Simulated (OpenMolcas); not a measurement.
# Re³⁺ among point charges: CASSCF and CASPT2 levels and susceptibility

Aim: the splitting of the states of Re³⁺ in the field of 6 point charges, its lowest levels with spin-orbit coupling and its magnetic susceptibility.

Method: state-averaged CASSCF and CASPT2, spin-orbit coupling by RASSI with atomic mean-field integrals. Code: OpenMolcas 26.06.

### Step 1. The system

| Quantity | Value |
| --- | --- |
| Species | Re³⁺ (rhenium, Z = 75, 72 electrons) |
| Basis | ANO-RCC-VDZP [7s6p4d2f1g], 68 functions |
| Scalar Hamiltonian | DKH2, point nucleus |
| Inactive shells | 1s 2s 2p 3s 3p 3d 4s 4p 4d 4f 5s 5p |
| Active space | 4 electrons in 5 orbitals (5d) |
| Some configurations of this space | 5d⁴ |
| Orbitals | optimised for each spin and parity, averaged over all roots |

Outer shells as boxes (Hund's rule):

5d4
```
5d [↑ ][↑ ][↑ ][↑ ][  ]
```

The ion sits among 6 point charges of -1.7 e arranged as an octahedron (Oh), 1.86 Å from the ion.

The work runs as a chain of OpenMolcas steps in one folder; each step below is one input file. Labels, J, g values, rates, χT and fits are worked out afterwards by a script from the matrices that RASSI stores. The input lists half of the charges; inversion (Group=XYZ) makes the rest.

### Step 2. Basis and integrals

Input file a.inp:

```
&GATEWAY
Coord
1

Re 0.0 0.0 0.0
Basis=ANO-RCC-VDZP
Group=XYZ
NoMove
AngMom=0.0 0.0 0.0
AMFI
XField
3 Angstrom 0
1.860000 0.000000 0.000000 -1.700000
0.000000 1.860000 0.000000 -1.700000
0.000000 0.000000 1.860000 -1.700000
&SEWARD
```

The log of the run:

```text
Basis set label: RE.ANO-RCC...7S6P4D2F1G.

      Electronic valence basis set:
      ------------------
      Associated Effective Charge  75.000000 au
      Associated Actual Charge     75.000000 au
      Nuclear Model: Point charge

      Shell  nPrim  nBasis  Cartesian Spherical Contaminant
         s      24       7        X
         p      21       6        X
         d      15       4                 X
         f      11       2                 X
         g       4       1                 X
                  Relativistic Douglas-Kroll-Hess integrals:
                    - DKH order of Hamiltonian: 2
                    - DKH order of Properties : 0
                  Atomic mean-field integrals
```

### Step 3. Reference wave functions, quintets of even parity, 5 roots

Input file a.inp:

```
&RASSCF
FileOrb=start.orb
Symmetry=1
Spin=5
nActEl=4 0 0
Inactive=15 19
Ras2=5 0
CIRoot=5 5 1
SDav=5
CIMx=300
Iter=120 100
PrWF=0.3
OrbListing=Nothing
MaxOrb=0
>>> COPY $Project.JobIph JOB001
```

start.orb holds the contracted functions of the basis, ordered by shell, or the orbitals of the step before.

The log of the run (excerpt; [...] marks lines left out):

```text
[...]
      Number of active orbitals                  5
[...]
      Spin quantum number                      2.0
[...]
      Active orbitals                            5   0
[...]
      Number of CSFs                             5
      Number of root(s) required                 5
[...]
      Convergence after 10 iterations
[...]
      Natural orbitals and occupation numbers for root  1
      sym 1:   1.000000   0.000000   1.000000   1.000000   1.000000
      Natural orbitals and occupation numbers for root  2
      sym 1:   1.000000   1.000000   1.000000   1.000000  -0.000000
      Natural orbitals and occupation numbers for root  3
      sym 1:   1.000000   1.000000  -0.000000   1.000000   1.000000
::    RASSCF root number  1 Total energy: -16683.58675646
::    RASSCF root number  2 Total energy: -16683.58675646
::    RASSCF root number  3 Total energy: -16683.49832618
::    RASSCF root number  4 Total energy: -16683.49832618
::    RASSCF root number  5 Total energy: -16683.49832618
```

### Step 4. Reference wave functions, triplets of even parity, 45 roots

Input file a.inp:

```
&RASSCF
FileOrb=start.orb
Symmetry=1
Spin=3
nActEl=4 0 0
Inactive=15 19
Ras2=5 0
CIRoot=45 45 1
SDav=45
CIMx=300
Iter=120 100
PrWF=0.3
OrbListing=Nothing
MaxOrb=0
>>> COPY $Project.JobIph JOB002
```

The log of the run (excerpt; [...] marks lines left out):

```text
[...]
      Number of active orbitals                  5
[...]
      Spin quantum number                      1.0
[...]
      Active orbitals                            5   0
[...]
      Number of CSFs                            45
      Number of root(s) required                45
[...]
      Convergence after  8 iterations
[...]
      Natural orbitals and occupation numbers for root  1
      sym 1:   1.964834   0.024323   1.002314   0.997640   0.010888
      Natural orbitals and occupation numbers for root  2
      sym 1:   0.997670   0.024284   1.002284   1.964872   0.010890
      Natural orbitals and occupation numbers for root  3
      sym 1:   1.000038   0.011684   1.962522   0.999957   0.025800
::    RASSCF root number  1 Total energy: -16683.59257551
::    RASSCF root number  2 Total energy: -16683.59257551
::    RASSCF root number  3 Total energy: -16683.59257551
[...]
::    RASSCF root number 27 Total energy: -16683.41750964
::    RASSCF root number 28 Total energy: -16683.40861699
::    RASSCF root number 29 Total energy: -16683.40861699
::    RASSCF root number 30 Total energy: -16683.39605594
```

### Step 5. CASSCF: singlets of even parity, 50 roots

Input file a.inp:

```
&RASSCF
FileOrb=start.orb
Symmetry=1
Spin=1
nActEl=4 0 0
Inactive=15 19
Ras2=5 0
CIRoot=50 50 1
SDav=50
CIMx=300
Iter=120 100
PrWF=0.3
OrbListing=Nothing
MaxOrb=0
>>> COPY $Project.JobIph JOB003
```

The log of the run (excerpt; [...] marks lines left out):

```text
[...]
      Number of active orbitals                  5
[...]
      Spin quantum number                      0.0
[...]
      Active orbitals                            5   0
[...]
      Number of CSFs                            50
      Number of root(s) required                50
[...]
      Convergence after  8 iterations
[...]
      Natural orbitals and occupation numbers for root  1
      sym 1:   1.924319   0.015754   1.076197   0.928183   0.055548
      Natural orbitals and occupation numbers for root  2
      sym 1:   1.924523   0.056897   0.943694   1.058576   0.016311
      Natural orbitals and occupation numbers for root  3
      sym 1:   1.090446   0.055326   1.922325   0.915947   0.015956
::    RASSCF root number  1 Total energy: -16683.55442316
::    RASSCF root number  2 Total energy: -16683.55442316
::    RASSCF root number  3 Total energy: -16683.55442316
[...]
::    RASSCF root number 27 Total energy: -16683.38519731
::    RASSCF root number 28 Total energy: -16683.37972147
::    RASSCF root number 29 Total energy: -16683.35123573
::    RASSCF root number 30 Total energy: -16683.35123573
```

### Step 6. RASSI: spin-orbit coupling between the states

Input file a.inp:

```
&RASSI
NrOfJobIphs=3 5 45 50
1 2 3 4 5
1 2 3 4 5 6 7 8 9 10 11 12 13 14 15 16 17 18 19 20 21 22 23 24 25 26 27
28 29 30 31 32 33 34 35 36 37 38 39 40 41 42 43 44 45
1 2 3 4 5 6 7 8 9 10 11 12 13 14 15 16 17 18 19 20 21 22 23 24 25 26 27
28 29 30 31 32 33 34 35 36 37 38 39 40 41 42 43 44 45 46 47 48 49 50
IphNames
JOB001
JOB002
JOB003
EJob
SpinOrbit
DIPRint=1.0
SOCoupling=1000.0
Subsets=2
Property=9
'ANGMOM' 1 'ANGMOM' 2 'ANGMOM' 3 'MLTPL  1' 1 'MLTPL  1' 2 'MLTPL  1' 3
'AMFI' 1 'AMFI' 2 'AMFI' 3
SOProperty=3
'ANGMOM' 1 'ANGMOM' 2 'ANGMOM' 3
```

The log of the run (excerpt; [...] marks lines left out):

```text
SPIN-FREE ENERGIES:
  (Shifted by EMIN (a.u.) =     -16683.5925755115)
 SF State       Relative EMIN(au)   Rel lowest level(eV)    D:o, cm**(-1)      L_eff
     6             0.0000000000        0.0000000000              0.0000         3.9
     7             0.0000000000        0.0000000000              0.0000         3.9
     8             0.0000000000        0.0000000000              0.0000         3.9
     1             0.0058190563        0.1583445889           1277.1352         2.0
     2             0.0058190563        0.1583445889           1277.1352         2.0
    51             0.0381523553        1.0381784766           8373.4741         4.6
    52             0.0381523553        1.0381784766           8373.4741         4.6
    53             0.0381523553        1.0381784766           8373.4741         4.6
    54             0.0429937609        1.1699198347           9436.0398         4.8
    55             0.0429937609        1.1699198347           9436.0398         4.8
[...]
Eigenvalues of complex Hamiltonian:
   -----------------------------------
  (Shifted by EMIN (a.u.) =     -16683.5925755115)
 SO State       Relative EMIN(au)   Rel lowest level(eV)    D:o, cm**(-1)     J-value
     1            -0.0410249477        0.0000000000              0.0000         2.5
     2            -0.0259493063        0.4102290989           3308.7208         2.7
     3            -0.0259493063        0.4102290993           3308.7208         2.7
     4            -0.0259493063        0.4102290994           3308.7208         2.5
     5            -0.0141615922        0.7309891426           5895.8250         2.6
     6            -0.0141615922        0.7309891424           5895.8250         2.5
     7            -0.0112623225        0.8098822897           6532.1412         2.9
     8            -0.0112623225        0.8098822897           6532.1412         2.9
     9            -0.0112623225        0.8098822896           6532.1412         2.8
    10             0.0019138225        1.1684234593           9423.9707         2.4
    11             0.0063393201        1.2888473849          10395.2552         2.6
[...]
```

These steps took 37 s in all on 1 thread, shared host.

Spin-free states, with their symmetry labels:

| state | degeneracy | E (cm-1) | free-ion L (%) |
| --- | --- | --- | --- |
| 3T1 | 3 | 0 | H (39) |
| 5E | 2 | 1277 | D (100) |
| 1T2 | 3 | 8373 | G (51) |
| 1E | 2 | 9436 | I (57) |
| 1A1 | 1 | 16808 | G (43) |
| 3E | 2 | 17114 | H (85) |
| 3T1 | 3 | 17286 | H (46) |
| 3T2 | 3 | 18063 | F (55) |
| 3A1 | 1 | 19618 | G (100) |
| 3A2 | 1 | 20386 | F (100) |
| 5T2 | 3 | 20685 | D (100) |
| 3E | 2 | 23154 | D (54) |
| 1T2 | 3 | 24958 | I (61) |
| 1A2 | 1 | 25050 | I (91) |
| 1T1 | 3 | 26979 | G (44) |
| 1E | 2 | 29149 | D (46) |
| 3T1 | 3 | 29868 | G (34) |
| 3T2 | 3 | 31377 | D (40) |
| 3T1 | 3 | 37602 | H (50) |
| 3T2 | 3 | 38423 | H (57) |
| 1A1 | 1 | 38516 | G (79) |
| 1T1 | 3 | 40330 | G (48) |
| 3E | 2 | 40374 | D (44) |
| 1T2 | 3 | 41544 | F (62) |

With spin-orbit coupling:

| E (cm-1) | Degeneracy | Label | 2S+1 |
| --- | --- | --- | --- |
| 0.0 | 1 | A1 | 3 |
| 3309 | 3 | T1 | 3 |
| 5896 | 2 | E | 3 |
| 6532 | 3 | T2 | 3 |
| 9424 | 1 | A2 | 5 |
| 10395 | 3 | T2 | 5 |
| 11242 | 2 | E | 5 |
| 11562 | 1 | A1 | 5 |
| 11651 | 3 | T1 | 5 |
| 15401 | 3 | T2 | 1 |
| 16286 | 2 | E | 1 |
| 20556 | 1 | A1 | 3 |
| 21841 | 3 | T1 | 3 |
| 23079 | 3 | T1 | 3 |
| 24279 | 2 | E | 3 |
| 24638 | 3 | T2 | 3 |
| 25103 | 3 | T1 | 3 |
| 25264 | 3 | T2 | 3 |
| 26243 | 3 | T2 | 3 |
| 26385 | 1 | A1 | 1 |
| 26879 | 3 | T2 | 3 |
| 27243 | 2 | E | 3 |
| 27574 | 3 | T1 | 3 |
| 28178 | 1 | A2 | 3 |

The table of states holds 24 of 43 computed; the rest, higher up, is left out.

Powder χT (cm³ K/mol): 0.00 at 2 K, 0.00 at 5 K, 0.01 at 10 K, 0.01 at 20 K, 0.03 at 50 K, 0.07 at 100 K, 0.10 at 150 K, 0.14 at 200 K, 0.17 at 250 K, 0.21 at 300 K.

A ligand-field fit to the states below 45000 cm-1 gives 10Dq = 19925 cm-1, B = 732 cm-1 and C = 3025 cm-1 (C/B = 4.13), with a deviation of 335 cm-1.

[end of part 1 of 2]
